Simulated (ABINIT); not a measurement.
HfMoC2:

```
Hf Mo C
1.0
     3.19142    0.00000    0.00000
     0.00000    3.19142    0.00000
     0.00000    0.00000    4.48516
Hf Mo C
1 1 2
Cartesian
  0.0000 0.0000 0.0000
  1.5957 1.5957 2.2426
  1.5957 1.5957 0.0000
  0.0000 0.0000 2.2426
```

The cell comes from a database or a generator and needn't be the stable form of this composition.

| Quantity | Value |
| --- | --- |
| Program | ABINIT 10.8.3 (patched build) |
| Task | single point |
| Functional | PBE |
| Potentials or basis | JTH PAW PBE v2.0 |
| Cutoff | 517 eV |
| k mesh | 8 × 8 × 6 |
| Occupations | fermi-dirac, width 0.05 eV |
| Spin | no spin polarisation |

On this cell: pressure -1.2 GPa; largest force under 0.003 eV/Å; band gap on the k mesh none (metal or under the smearing width).

The same run follows on a disturbed copy (atoms moved at random, drawn with an rms of 0.05 Å):

```
CELL_PARAMETERS angstrom
3.19142 0.00000 0.00000
0.00000 3.19142 0.00000
0.00000 0.00000 4.48516
ATOMIC_POSITIONS crystal
Hf 0.99128 0.00120 0.99060
Mo 0.50708 0.49844 0.50548
C 0.49023 0.47725 0.01013
C 0.01134 0.99367 0.49604
```

Problem. What changes?

Solution. The energy (extrapolated to zero smearing) moves by +23.8 meV/atom; pressure -0.6 GPa; largest force 1.294 eV/Å; band gap on the k mesh none (metal or under the smearing width).

Forces in eV/Å, atoms in the order of the input:
```
Hf   0.282 -0.836  0.946
Mo  -0.309 -0.151 -0.559
C    0.266  1.017 -0.516
C   -0.239 -0.030  0.129
```

Stress tensor (GPa, compression positive):
```
 0.77  0.03  0.15
 0.03  0.73  0.09
 0.15  0.09 -3.21
```

Run times: of two timed runs behind this (PBE single point; inputs of 4 atoms), the shorter took 64 s of wall time and the longer 3.3 min, on one thread of Arm Neoverse V2. Launch command: `abinit run.abi > log 2>&1`. The hosts were shared with other jobs.
